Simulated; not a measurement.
# Ta3PbO: from a guess to a relaxed structure, part 3 of 3

Aim: relax a trial structure of Ta3PbO and see where it ends.

DFT PBE, scalar-relativistic, plane waves, PAW.

## 5. Spin check on a coarse mesh

The input, input.yaml:

```yaml
crystal:
  lattice:
    - [4.3480259381, 0.0, 0.0]
    - [0.0, 4.3480259381, 0.0]
    - [0.0, 0.0, 4.3480259381]
  atoms:
    - { symbol: Ta, position: [0.5, 0.0, 0.5], spin: 1.0 }
    - { symbol: Ta, position: [0.0, 0.5, 0.5], spin: 1.0 }
    - { symbol: Ta, position: [0.5, 0.5, 0.0], spin: 1.0 }
    - { symbol: Pb, position: [0.0, 0.0, 0.0] }
    - { symbol: O, position: [0.5, 0.5, 0.5] }
basis:
  ecutwfc: 420
kpoints:
  mp_grid: { grid: [4, 4, 4] }
hamiltonian:
  xc: pbe
scf:
  occupations: { method: gaussian, width: 0.1 }
  lower_state_search: "off"
output:
  forces: true
  stress: true
  eigenvalues: true
  populations: true
magnetization:
  spin_polarized: true
```

Command:

```sh
> dft run input.yaml --threads 1 --pin off --max-ram 2560MiB --backend cpu --events-out ev --progress --plain --runs-dir out
```

Standard output, shortened:

```text
[...]
SCF converged after 13 iterations
Magnetization: 0.0000 μB (29.5000 up, 29.5000 down)
Absolute magnetization: 0.0000 μB (∫|ρ↑−ρ↓|, with the PAW one-centre terms)
Spin contamination: 0.0000 ħ² per cell (⟨S²⟩ above its minimum at these occupations)
[...]
       -0.000000      -0.205528       0.000000
        0.000000       0.000000      -0.205528
  P = ⅓ Tr σ = -0.2055 GPa (-2.055 kbar)
--- Band table (eV; the first three rows and the last of 20) ---
[...]
--- Löwdin populations: 5 sites ---
  site symbol       q [e]    m [muB]
     0     Ta     12.6214    -0.0000
     1     Ta     12.6214    -0.0000
     2     Ta     12.6214    -0.0000
     3     Pb     14.3402     0.0000
     4      O      6.5054     0.0000
  spilling = 0.004918 (of n_electrons = 59.000000)
```

Wall time 8 s (1 thread of Intel Xeon Platinum 8259CL at 2.50GHz (Skylake/Cascade Lake), shared host); peak memory 0.44 GiB.

By site:

```tsv
atom	Löwdin electrons
Ta1	12.62
Ta2	12.62
Ta3	12.62
Pb4	14.34
O5	6.51
```

The Löwdin counts miss 0.29 of the 59 electrons, which the atomic orbitals do not span, so they are no charges.

The same cell is solved with trial moments on Ta. The largest site moment that stays is 0.00 μB and the cell's total 0.00 μB. The workflow keeps spin only above 0.25 μB on a site, so the next run goes without spin.

## 6. Final relaxation

The end of the coarse run is made exact in the group found at a tolerance of 0.06 Å and reduced to its primitive cell.

The input, input.yaml:

```yaml
crystal:
  lattice:
    - [4.3480259381, 0.0, 0.0]
    - [0.0, 4.3480259381, 0.0]
    - [0.0, 0.0, 4.3480259381]
  atoms:
    - { symbol: Ta, position: [0.5, 0.0, 0.5] }
    - { symbol: Ta, position: [0.0, 0.5, 0.5] }
    - { symbol: Ta, position: [0.5, 0.5, 0.0] }
    - { symbol: Pb, position: [0.0, 0.0, 0.0] }
    - { symbol: O, position: [0.5, 0.5, 0.5] }
basis:
  ecutwfc: 420
kpoints:
  mp_grid: { grid: [10, 10, 10] }
hamiltonian:
  xc: pbe
scf:
  occupations: { method: gaussian, width: 0.1 }
output:
  forces: true
  stress: true
  eigenvalues: true
relax:
  adjacent_minimum: "off"
  f_tol: 0.01
  max_steps: 80
  cell: { stress_tol: 0.05 }
```

Command:

```sh
> dft run input.yaml --threads 1 --pin off --max-ram 2560MiB --backend cpu --events-out ev --progress --plain --runs-dir out
```

Standard output, shortened:

```text
Warning: RAYON_NUM_THREADS=1 ignored (pool sized by the plan → 1); use --threads N
[...]
[... 5 set-up lines as earlier in the session ...]
[...]
Crystal: 5 atoms, lattice volume = 82.201 Å³
[...]
  cell:  # Å, volume = 81.9381 Å³
    - [4.343387242933427, -4.172848212839011e-34, 0.0]
    - [-2.8888949165808538e-34, 4.343387242933427, 1.4444474582904269e-34]
    - [0.0, 1.4444474582904269e-34, 4.343387242933427]
  atoms:
    - { symbol: Ta, position: [0.5, 1.0093114239342152e-38, 0.5] }
    - { symbol: Ta, position: [-4.0372456812526144e-38, 0.5, 0.5] }
    - { symbol: Ta, position: [0.5, 0.5, 1.441873459691356e-38] }
    - { symbol: Pb, position: [-4.0372457086129947e-38, -5.83958751408949e-38, 5.035684887069249e-48] }
    - { symbol: O, position: [0.5, 0.5, 0.5] }
```

Run time: 42 s. Hardware: 1 thread of Intel Xeon Platinum 8259CL at 2.50GHz (Skylake/Cascade Lake), shared host; peak memory 0.5 GiB.

The steps of the relaxation:

```
step  energy from step 1 (eV/cell)  largest force component (eV/Å)  pressure (GPa)  volume (Å³)
   1                        0.0000                          0.0000           -0.59        82.20
   2                       -0.0006                          0.0000            0.59        81.68
   3                       -0.0008                          0.0000            0.00        81.94
   4                       -0.0005                          0.0000           -0.01        81.94
```

Step 1 is the start. Step 4 repeats the geometry before it on a plane-wave basis chosen anew for that cell, so its energy need not be comparable with the rows above.

|  | before | after | change |
| --- | --- | --- | --- |
| a (Å) | 4.348 | 4.343 | -0.1 % |
| b (Å) | 4.348 | 4.343 | -0.1 % |
| c (Å) | 4.348 | 4.343 | -0.1 % |
| volume (Å³/atom) | 16.44 | 16.39 | -0.3 % |
| shortest distance (Å) | 2.174 | 2.172 | -0.1 % |
| space group (0.01 Å) | Pm-3m | Pm-3m | same |

Forces and stress were held to the start's 48 operations: a distortion of lower symmetry was not tested.

## 7. Summary of results

What follows sums up all 3 parts. Changes of volume or cell count from the first structure of part 1.

```
                                                              quantity                                                                      value
                                symmetry at the end (tolerance 0.05 Å)                                                space group Pm-3m (No. 221)
                                                     conventional cell  a = 4.343 Å, b = 4.343 Å, c = 4.343 Å, α = 90.00°, β = 90.00°, γ = 90.00°
                                                                volume                                                              16.39 Å³/atom
energy over the elements (uncorrected; H, N, O, F and Cl as molecules)                                                              -0.24 eV/atom
                                                       gap on the mesh                                                               none (metal)
```

**Reading.** The space group Pm-3m (No. 221) is kept, and the volume per atom shrinks by 11.7 % from the first guess. A negative formation energy is needed for stability but isn't enough; other structures and compounds were not set against it here. No finished test with a distortion of lower symmetry is shown, so the end may be a saddle point. Spin-orbit coupling is left out for Pb, Ta. A spin-polarised run here lost its starting moments, which speaks against magnetism, though one start doesn't rule it out. Other magnetic orders were not searched.
